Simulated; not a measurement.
# Ta2C (011): surface energy and levels, part 2 of 3

This session takes Ta2C and sets out to cut the (011) surface, relax it and get its surface energy and levels.

DFT PBE, scalar-relativistic, plane waves, PAW.

### Step 4. The slab as cut, atoms at the bulk's places

The cell repeats along c, and a dipole correction in the vacuum removes the field between the copies.

Contents of input.yaml:

```yaml
crystal:
  lattice:
    - [3.1216111374, 0.0, 0.0]
    - [-1.5608055687, 5.6503009104, 0.0]
    - [0.0, 0.0, 24.877493321]
  atoms:
    - { symbol: Ta, position: [0.0211935392, 0.0423870783, 0.3014773194] }
    - { symbol: C, position: [0.385542115, 0.7710842299, 0.3091537103] }
    - { symbol: Ta, position: [0.7498906908, 0.4997813815, 0.3168301012] }
    - { symbol: Ta, position: [0.4067356541, 0.8134713083, 0.3969004643] }
    - { symbol: C, position: [0.7710842299, 0.5421684599, 0.4045768551] }
    - { symbol: Ta, position: [0.1354328057, 0.2708656115, 0.412253246] }
    - { symbol: Ta, position: [0.7922777691, 0.5845555382, 0.4923236091] }
    - { symbol: C, position: [0.1566263449, 0.3132526898, 0.5] }
    - { symbol: Ta, position: [0.5209749207, 0.0419498414, 0.5076763909] }
    - { symbol: Ta, position: [0.1778198841, 0.3556397682, 0.587746754] }
    - { symbol: C, position: [0.5421684599, 0.0843369198, 0.5954231449] }
    - { symbol: Ta, position: [0.9065170357, 0.8130340714, 0.6030995357] }
    - { symbol: Ta, position: [0.5633619991, 0.1267239981, 0.6831698988] }
    - { symbol: C, position: [0.9277105749, 0.8554211497, 0.6908462897] }
    - { symbol: Ta, position: [0.2920591507, 0.5841183013, 0.6985226806] }
basis:
  ecutwfc: 420
kpoints:
  mp_grid: { grid: [11, 6, 1] }
hamiltonian:
  xc: pbe
scf:
  occupations: { method: gaussian, width: 0.1 }
output:
  forces: true
  eigenvalues: true
  write_density: true
  write_potential: true
  elf: true
  volumetric_format: npy
efield:
  axis: 3
  dipole_correction: true
  ramp_width: 0.04
```

Command:

```
dft run input.yaml --threads 4 --pin off --max-ram 9216MiB --backend cpu --events-out ev --progress --plain --runs-dir out
```

Output:

```text
Warning: crystal.symmetry: narrowed to the stabiliser of the k-point mesh — unitary ops 2 → 1; excluded 1 operation that carries a point of the 11×6×1 mesh (shift [0, 0, 0]) off the mesh (the run samples exactly the mesh kpoints.mp_grid names, as under crystal.symmetry.detect: false, and its converged state has the mesh's symmetry, not the crystal's; ε∞, the Born charges and the force constants of a linear response (`dielectric:` by the response, `phonons.method: dfpt`) are averaged over those of the crystal's operations that the state keeps within a tolerance, where `mesh_tensors`, `unaveraged_element` or `gamma_mean_max_change_ev_ang2` stands beside them; a row that `dielectric.field_direction` solves alone is averaged likewise, with nothing beside; a Γ-centred mesh of equal divisions is mapped onto itself by every operation and keeps the whole group, as does a half-shifted one under kpoints.further_shifts: images)
Warning: RAYON_NUM_THREADS=4 ignored (pool sized by the plan → 4); use --threads N
Engine: dft, x86_64-unknown-linux-gnu
Pseudopotentials: kind: paw
Pseudopotential: Ta, paw, valence charge 13, recommended cutoff 420 eV (normal), Ta.paw
Pseudopotential: C, paw, valence charge 4, recommended cutoff 420 eV (normal), C.paw
Functional definition: PBE
  parameter kappa = 0.804
  parameter beta = 0.06672455060314922
  exchange = pbe_x(kappa = kappa, mu = beta*pi^2/3)
  correlation = pbe_c(beta = beta)
Crystal: 15 atoms, lattice volume = 438.790 Å³
Basis set: ecut = 420 eV, 8605 PW (Γ), exchange–correlation on 48×80×360 points (8 copies of the dense FFT grid, shifted against one another)
Bands: 90, of which v1, the nominal top of the filled ones, is band 75 counted from 1 (74 counted from 0)
Symmetry: 1 space group operations
k-points: 34 of 66 (time reversal used)
Non-local potential: Ta, projectors of the file, l = 0: 3, l = 1: 2, l = 2: 2, l = 3: 1
Non-local potential: C, projectors of the file, l = 0: 2, l = 1: 2, l = 2: 1
PAW form: soft (Blöchl's): semilocal exchange-correlation on the pseudo side does not see the compensation charge
PAW one-centre angular grid: Ta, 590 points (default); XC on 64 Gauss nodes
PAW one-centre angular grid: C, 110 points (default); XC on 64 Gauss nodes
Initial density: superposition of atomic densities (neutral atoms: chi_scale 0, normalization atom), corrected by the library's trained network
Initial wavefunctions: pseudopotential atomic-orbital guess
Functional: x = pbe(κ = 0.804, μ = 0.2195149727645171), c = pbe(β = 0.06672455060314922)
SCF iter   1: F=—  HF=-100580.640716 eV  |F-HF|=—  |Δ(HF+E_count)|=         —  Δρ=6.58e-3  dr2=1.20e0  ethr=1.77e-3  p=-0.000 e·Å  D=-5.39e-13 V/Å  ΔV_dip=0.00 eV  dr2_dipole=2.20e-6  V_vac-E_F(+/−)=4.75/4.75 eV  ⟨swp⟩=8.5  Hψ=14870  notcnv=0  defer=1
efield: sawtooth ramp at fractional position 0.9800 (placed from the atoms, in the widest stretch of the axis that holds none; the zero of the levels goes with the place), width 0.0400; the density the first Hamiltonian is built on has a dipole p = -0.000 e·Å; the dipole correction subtracts the counter field D = -5.39e-13 V/Å, which shifts the + side's vacuum level by +0.00 eV against the − side's; the planar-averaged density in the ramp window peaks in size at 2.7e-5 e/Å³
preconditioner: auto → LDOS  [metal: Δε(μ)=0.005 eV  Ē_g=6.104 eV  σ=0.100 eV  W_gap=0.03  n_scr=86 (ndim 8)  ℏωp=14.8 eV  f_vac=0.457  D(μ)=10.14/eV (n_scr^D=42)  β→1.0]
SCF iter   2: F=—  HF=-100580.571129 eV  |F-HF|=—  |Δ(HF+E_count)|=   6.96e-2  Δρ=4.94e-3  dr2=2.52e-1  ethr=8.00e-4  p=0.000 e·Å  D=5.54e-5 V/Å  ΔV_dip=-0.00 eV  dr2_dipole=3.09e-5  V_vac-E_F(+/−)=4.25/4.26 eV  ⟨swp⟩=2.7  Hψ=5028  notcnv=0  defer=255
SCF iter   3: F=—  HF=-100580.548763 eV  |F-HF|=—  |Δ(HF+E_count)|=   2.24e-2  Δρ=1.85e-3  dr2=2.96e-2  ethr=1.68e-4  p=-0.000 e·Å  D=-7.12e-7 V/Å  ΔV_dip=0.00 eV  dr2_dipole=1.73e-5  V_vac-E_F(+/−)=4.31/4.31 eV  ⟨swp⟩=2.0  Hψ=4217  notcnv=0  defer=255
SCF iter   4: F=—  HF=-100580.544486 eV  |F-HF|=—  |Δ(HF+E_count)|=   4.28e-3  Δρ=4.79e-4  dr2=2.16e-3  ethr=1.97e-5  p=-0.000 e·Å  D=-4.91e-6 V/Å  ΔV_dip=0.00 eV  dr2_dipole=2.98e-6  V_vac-E_F(+/−)=4.28/4.28 eV  ⟨swp⟩=2.1  Hψ=4012  notcnv=0  defer=251
SCF iter   5: F=—  HF=-100580.544533 eV  |F-HF|=—  |Δ(HF+E_count)|=   4.79e-5  Δρ=2.48e-4  dr2=4.59e-4  ethr=1.44e-6  p=-0.000 e·Å  D=-6.97e-6 V/Å  ΔV_dip=0.00 eV  dr2_dipole=2.14e-7  V_vac-E_F(+/−)=4.26/4.26 eV  ⟨swp⟩=2.9  Hψ=4619  notcnv=0  defer=243
SCF iter   6: F=—  HF=-100580.544564 eV  |F-HF|=—  |Δ(HF+E_count)|=   3.03e-5  Δρ=9.21e-5  dr2=7.89e-5  ethr=3.06e-7  p=-0.000 e·Å  D=-7.88e-6 V/Å  ΔV_dip=0.00 eV  dr2_dipole=1.98e-7  V_vac-E_F(+/−)=4.25/4.25 eV  ⟨swp⟩=2.1  Hψ=4038  notcnv=0  defer=243
SCF iter   7: F=—  HF=-100580.544471 eV  |F-HF|=—  |Δ(HF+E_count)|=   9.22e-5  Δρ=3.57e-5  dr2=1.08e-5  ethr=5.26e-8  p=-0.000 e·Å  D=-5.98e-6 V/Å  ΔV_dip=0.00 eV  dr2_dipole=2.44e-8  V_vac-E_F(+/−)=4.25/4.25 eV  ⟨swp⟩=2.0  Hψ=4244  notcnv=0  defer=183
SCF iter   8: F=—  HF=-100580.544473 eV  |F-HF|=—  |Δ(HF+E_count)|=   1.67e-6  Δρ=1.36e-5  dr2=1.34e-6  ethr=7.21e-9  p=-0.000 e·Å  D=-3.66e-6 V/Å  ΔV_dip=0.00 eV  dr2_dipole=2.94e-10  V_vac-E_F(+/−)=4.25/4.25 eV  ⟨swp⟩=2.0  Hψ=4010  notcnv=0  defer=183
SCF iter   9: F=—  HF=-100580.544474 eV  |F-HF|=—  |Δ(HF+E_count)|=   6.17e-7  Δρ=5.59e-6  dr2=3.02e-7  ethr=8.91e-10  p=-0.000 e·Å  D=-1.79e-6 V/Å  ΔV_dip=0.00 eV  dr2_dipole=2.93e-10  V_vac-E_F(+/−)=4.25/4.25 eV  ⟨swp⟩=2.0  Hψ=4005  notcnv=0  defer=183
SCF iter  10: F=-100580.544474 eV  HF=-100580.544474 eV  |F-HF|=2.76e-8  |Δ(HF+E_count)|=   1.68e-7  Δρ=1.72e-6  dr2=2.03e-8  ethr=6.67e-11  p=-0.000 e·Å  D=-5.06e-7 V/Å  ΔV_dip=0.00 eV  dr2_dipole=2.24e-11  V_vac-E_F(+/−)=4.25/4.25 eV  ⟨swp⟩=23.1  Hψ=28433  notcnv=0
SCF 1 converged in 10 iterations: F = -100580.544474 eV  dr2 = 2.03e-8
WARN: The output density's exchange-correlation potential varies sharply where the density is thin. Do not read a vacuum level from v_tot or v_xc, or from such a field of the output density. On a cell that repeats whose density bears no net charge and no dipole along the vacuum's axis use v_es (v_loc + v_h of the components); under efield.dipole_correction with no amplitude use v_es + v_field, which holds any external_charges[].barrier, or the levels of the report's work_function block, which leave it out; under a non-zero efield.amplitude the vacuum is tilted and has no level; on a cell that repeats and bears such a dipole with no correction it is tilted too, and efield.dipole_correction with no amplitude gives each side of its ramp a level where efield: is served; in a cell that repeats whose density bears a net charge (total_charge, or a fill off its count) it is curved and has none; of a slab under crystal.periodic whose density bears no net charge use v_es, which has a level on each side, short of where the two are joined; of another it falls or rises all the way out and has none; of a slab beside external_charges read slab_vacuum_level instead, which it has where they leave it neutral. The grid or the basis barely resolves most such structure, and the values can differ between equally converged runs; as a rule a tighter scf.convergence.dr2_threshold does not remove it. Where the density itself ripples (under the LDA too) a higher basis.ecutwfc lessens it. The files hold the spikes' plane waves up to the density's cutoff. Files: v_tot_of_output_density and the like, and their columns of v_z.tsv (output.write_potential); v_xc_of_output_density and the like, and their columns of v_comp_z.tsv (output.write_potential_components). Measured: with its Gaussian average of σ = 0.25 Å subtracted twice, the exchange-correlation potential is over 0.1 eV at 64 of the grid points where the equally averaged density (valence and model cores) is under 1e-3 e/Å³, and 0.194 eV at the most among them, at an averaged density of 8.3e-8 e/Å³. The input density's (outcome.potential() and, of a run that writes arrays, v_tot and v_xc) is over 0.1 eV, so measured, at 95 points of its own thin density, 0.134 eV at the most. See output.write_potential in the manual, Limitations
SCF converged after 10 iterations
Free energy (F): -100580.544474 eV
Harris-Foulkes:  -100580.544474 eV  (|F-HF|=2.76e-8)
Internal energy: -100580.493493 eV  (E = F + TS)
E sigma→0 (E₀):  -100580.518983 eV
Entropy (-TS):   -0.050981 eV (-3.399 meV/atom)
Fermi energy:    6.547905 eV
Dipole field:    D = 0.000004 V/Å  (p = 0.000009 e·Å, saw-weighted, corrected)
Work function:   Φ+ = 4.2483 eV   Φ− = 4.2484 eV
Levels:          The Fermi level and band energies are counted from a zero that moves with the ramp; work functions are not
--- Per-component energies (eV) ---
  E_band       = -2735.975758
  E_kinetic    = 4083.564203
  E_local      = -139555.503118  (includes V_loc(G=0)·N_el)
  E_nonlocal   = 271.899330
  E_hartree    = 67978.065329
  E_xc         = -2420.950795
  E_vxc        = -2332.742708  (∫ρ·V_xc dr)
  E_paw        = -84458.575738  (= ΣΔE_a)
  E_vpaw       = -1159.340068  (= ΣTr[D̂ρ^β])
  E_aug_tail   = 0.001464  (compensation charges beyond the density's cutoff)
  E_efield     = 0.000000  (sawtooth field / dipole correction)
  E_vefield    = 0.000000  (∫n·V_field dr)
  E_ewald      = 53521.005833
  E_smearing   = -0.050981  (= −TS)
  E_closure    = 0.000000  (closes the sum)
  Σ components = -100580.544474   (vs F -100580.544474, Δ=0.00e0)
--- Forces (eV/Å), atoms counted from 1 ---
  atom   1  Ta     0.00603433    -0.51101371     1.10301507
  atom   2  C      0.00333469     0.17520615    -1.33380506
  atom   3  Ta     0.00288475     0.58491704     0.81468974
  atom   4  Ta    -0.00072260     0.06353007     0.16790993
  atom   5  C      0.00061158     0.02601467    -0.37366164
  atom   6  Ta    -0.00800475    -0.25648201    -0.28481434
  atom   7  Ta    -0.00654655    -0.08250472    -0.03410740
  atom   8  C      0.00000060     0.00000153     0.00000245
  atom   9  Ta     0.00654628     0.08250399     0.03411429
  atom  10  Ta     0.00800500     0.25648043     0.28481053
  atom  11  C     -0.00061156    -0.02601636     0.37365397
  atom  12  Ta     0.00072240    -0.06352906    -0.16791129
  atom  13  Ta    -0.00288467    -0.58491801    -0.81468366
  atom  14  C     -0.00333394    -0.17522038     1.33380363
  atom  15  Ta    -0.00603447     0.51102470    -1.10301725
  max |Σ_I F_I| component: 5.66e-6 eV/Å
--- Band table (eV; the first three rows and the last of 34) ---
  k-point 0: bands = ["-61.4389", "-61.4388", "-61.3584", "-61.3529", "-61.3399", "-61.3307", "-61.3033", "-61.2996", "-61.2963", "-61.2826", "-28.3115", "-28.2676", "-28.2593", "-28.2559", "-28.2064", "-28.1465", "-28.1007", "-28.0378", "-28.0017", "-27.9412", "-27.7940", "-27.7867", "-27.7547", "-27.7493", "-27.7360", "-27.7236", "-27.7130", "-27.6947", "-27.6895", "-27.6633", "-27.6395", "-27.6358", "-27.6269", "-27.6056", "-27.5988", "-27.5649", "-27.5573", "-27.5502", "-27.5250", "-27.4987", "-6.2048", "-5.6879", "-5.1238", "-4.5561", "-4.5136", "-0.0160", "0.1573", "0.5692", "0.9028", "1.2940", "1.7961", "1.9382", "2.2109", "2.6996", "2.8455", "2.9992", "3.0489", "3.0618", "3.3992", "3.7008", "3.7851", "3.7857", "3.9074", "4.2716", "4.4107", "4.7743", "5.2099", "5.3472", "5.5615", "5.7414", "5.9393", "5.9636", "6.3095", "6.4784", "6.6797", "6.7945", "7.0885", "7.2036", "7.3420", "7.5120", "7.7192", "7.7636", "7.8666", "7.9147", "7.9969", "8.0073", "8.0754", "8.4871", "8.6929", "8.7273"]
  k-point 1: bands = ["-61.4382", "-61.4381", "-61.3570", "-61.3527", "-61.3398", "-61.3305", "-61.3063", "-61.3013", "-61.2950", "-61.2825", "-28.2914", "-28.2685", "-28.2438", "-28.2086", "-28.1952", "-28.1228", "-28.0758", "-28.0357", "-28.0092", "-27.9451", "-27.8294", "-27.7936", "-27.7901", "-27.7521", "-27.7414", "-27.7068", "-27.6930", "-27.6882", "-27.6856", "-27.6707", "-27.6559", "-27.6329", "-27.6262", "-27.6243", "-27.5978", "-27.5835", "-27.5558", "-27.5523", "-27.5506", "-27.5214", "-6.1254", "-5.6359", "-5.0897", "-4.5130", "-4.4748", "-0.2252", "0.0773", "0.4148", "0.7750", "1.1540", "1.7063", "2.0292", "2.2883", "2.7520", "2.8715", "2.8951", "2.9602", "2.9908", "3.6070", "3.6842", "3.6887", "3.8004", "3.8460", "4.1264", "4.4381", "4.6644", "5.1321", "5.4587", "5.5293", "5.6801", "5.8396", "5.9389", "6.1762", "6.2824", "6.5807", "6.8891", "6.9730", "7.3971", "7.4286", "7.4815", "7.9234", "7.9867", "8.0691", "8.2559", "8.3093", "8.4394", "8.4543", "8.6314", "8.7919", "8.9072"]
  k-point 2: bands = ["-61.4367", "-61.4367", "-61.3544", "-61.3526", "-61.3382", "-61.3301", "-61.3130", "-61.3045", "-61.2923", "-61.2831", "-28.2625", "-28.2253", "-28.2014", "-28.1755", "-28.1175", "-28.1027", "-28.0618", "-27.9935", "-27.9764", "-27.9305", "-27.8810", "-27.8471", "-27.8225", "-27.7861", "-27.7753", "-27.7219", "-27.7133", "-27.6966", "-27.6598", "-27.6559", "-27.6557", "-27.6497", "-27.6351", "-27.6344", "-27.6224", "-27.6077", "-27.5985", "-27.5554", "-27.5533", "-27.5514", "-5.9447", "-5.5367", "-5.0241", "-4.4225", "-4.3969", "-0.5770", "-0.0633", "0.1232", "0.5166", "0.8122", "1.8218", "2.0236", "2.3808", "2.7131", "2.8160", "2.8256", "2.8412", "2.9627", "3.3356", "3.5068", "3.5142", "3.7866", "4.0837", "4.2178", "4.4846", "4.7359", "4.9193", "5.1738", "5.4905", "5.7168", "5.8847", "5.9268", "6.1127", "6.1835", "6.3208", "6.6583", "7.3732", "7.3985", "7.5819", "8.0337", "8.0582", "8.3143", "8.4270", "8.6933", "8.7616", "9.0244", "9.0786", "9.2168", "9.2797", "9.5282"]
  k-point 33: bands = ["-61.4197", "-61.4197", "-61.3318", "-61.3318", "-61.3157", "-61.3149", "-61.2950", "-61.2914", "-61.2838", "-61.2748", "-28.2832", "-28.2612", "-28.2235", "-28.1953", "-28.1781", "-28.1303", "-28.1272", "-28.0936", "-28.0542", "-28.0463", "-28.0232", "-28.0022", "-27.9758", "-27.9603", "-27.9450", "-27.8996", "-27.8836", "-27.8475", "-27.8253", "-27.8103", "-27.7958", "-27.7482", "-27.6946", "-27.6808", "-27.6666", "-27.6573", "-27.6450", "-27.6306", "-27.6073", "-27.6053", "-4.7728", "-4.7412", "-4.6712", "-3.8632", "-3.8589", "-0.0283", "0.0188", "0.4240", "0.7961", "1.0762", "1.7806", "2.0830", "2.1590", "2.2217", "2.4392", "2.5551", "2.8529", "2.8944", "3.1310", "3.3058", "3.4992", "3.7834", "4.1886", "4.4137", "4.7429", "4.8027", "5.0176", "5.2078", "5.3845", "5.5083", "5.6899", "5.8380", "6.3751", "6.5083", "6.5700", "6.6630", "7.1868", "7.4855", "8.1344", "8.5771", "8.7004", "8.7415", "8.9662", "9.2038", "9.3562", "9.6244", "9.7403", "9.7905", "10.0269", "10.1895"]
```

It took 54 s on 4 threads of Intel Xeon at 2.70GHz, shared host; peak memory 1.7 GiB.

This gives work function 4.25 eV.

Plane-averaged electrostatic potential energy of an electron across the slab, counted from the Fermi level:

(z (Å), V (eV)): (1.66, 4.25), (2.21, 4.25), (2.49, 4.25), (3.04, 4.25), (3.32, 4.25), (3.87, 4.24), (4.42, 4.22), (4.70, 4.19), (5.25, 4.04), (5.53, 3.86), (6.08, 2.82), (6.63, -1.02), (6.91, -5.33), (7.46, -18.08), (7.74, -20.20), (8.29, -9.39), (8.57, -4.14), (9.12, -3.41), (9.67, -14.97), (9.95, -20.17), (10.50, -13.70), (10.78, -7.06), (11.33, -2.22), (11.89, -10.77), (12.16, -17.54), (12.72, -17.54), (12.99, -10.77), (13.54, -2.22), (14.10, -7.06), (14.37, -13.70), (14.93, -20.17), (15.20, -14.97), (15.76, -3.41), (16.31, -4.14), (16.58, -9.39), (17.14, -20.20), (17.41, -18.08), (17.97, -5.33), (18.24, -1.02), (18.80, 2.82), (19.35, 3.86), (19.63, 4.04), (20.18, 4.19), (20.45, 4.22), (21.01, 4.24), (21.56, 4.25), (21.84, 4.25), (22.39, 4.25), (22.67, 4.25), (23.22, 4.25)

Axes a, b and c in the maps are those of this run's conventional cell (a, b, c = 11.301, 3.122, 24.877 Å).

Density in a lattice plane of the grid's cell (edges 11.30 and 24.88 Å, at 0.000 of the third edge), which holds Ta and C.

Ten even steps from '0' (0.00 e/Å³) to '9' (4.40 e/Å³):
```
0000000000
0000000000
0000000000
0000000000
0000000000
1018037003
0000012001
1190032008
0010010000
0230092190
0100000010
0930810130
0000100110
9201300550
0000000000
0000000000
0000000000
0000000000
0000000000
0000000000
```
Columns run along the first of these edges and rows up along the second, over one cell in 10 and 20 even steps from the bottom left corner. Atoms in the plane (fractional): Ta at (0.02, 0.30), C at (0.39, 0.31), Ta at (0.75, 0.32), Ta at (0.41, 0.40), C at (0.77, 0.40), Ta at (0.14, 0.41), Ta at (0.79, 0.49), C at (0.16, 0.50), Ta at (0.52, 0.51), Ta at (0.18, 0.59), C at (0.54, 0.60), Ta at (0.91, 0.60), Ta at (0.56, 0.68), C at (0.93, 0.69), Ta at (0.29, 0.70).

ELF in the same plane.

Ten even steps from ' ' (0.00) to '@' (0.81):
```
                    
                    
                    
  ....      ..==..  
--**::....  ..@@++++
@@**--..::**%%##==**
==++**==--::--==--==
..--**++--%%@@==::..
==::--====::--++++==
==@@##--======::::--
++::::====++++------
**%%**....::++@@++--
==++**====--==::----
::++##%%--++%%%%%%--
....**--++++@@--  ..
    ..    ..--..    
                    
                    
                    
                    
```
Columns run along the first of these edges and rows up along the second, over one cell in 10 and 20 even steps from the bottom left corner. Atoms in the plane (fractional): Ta at (0.02, 0.30), C at (0.39, 0.31), Ta at (0.75, 0.32), Ta at (0.41, 0.40), C at (0.77, 0.40), Ta at (0.14, 0.41), Ta at (0.79, 0.49), C at (0.16, 0.50), Ta at (0.52, 0.51), Ta at (0.18, 0.59), C at (0.54, 0.60), Ta at (0.91, 0.60), Ta at (0.56, 0.68), C at (0.93, 0.69), Ta at (0.29, 0.70).

Both are smooth fields of the valence electrons: close to the nuclei they are not physical.

The highest ELF values outside the cores: 0.84 outside the outer layer, 2.1 Å from Ta; 0.81 beside C, off the lines to its neighbours, 0.7 Å from C; 0.79 in the shell around C, 0.7 Å from C.

[end of part 2 of 3]
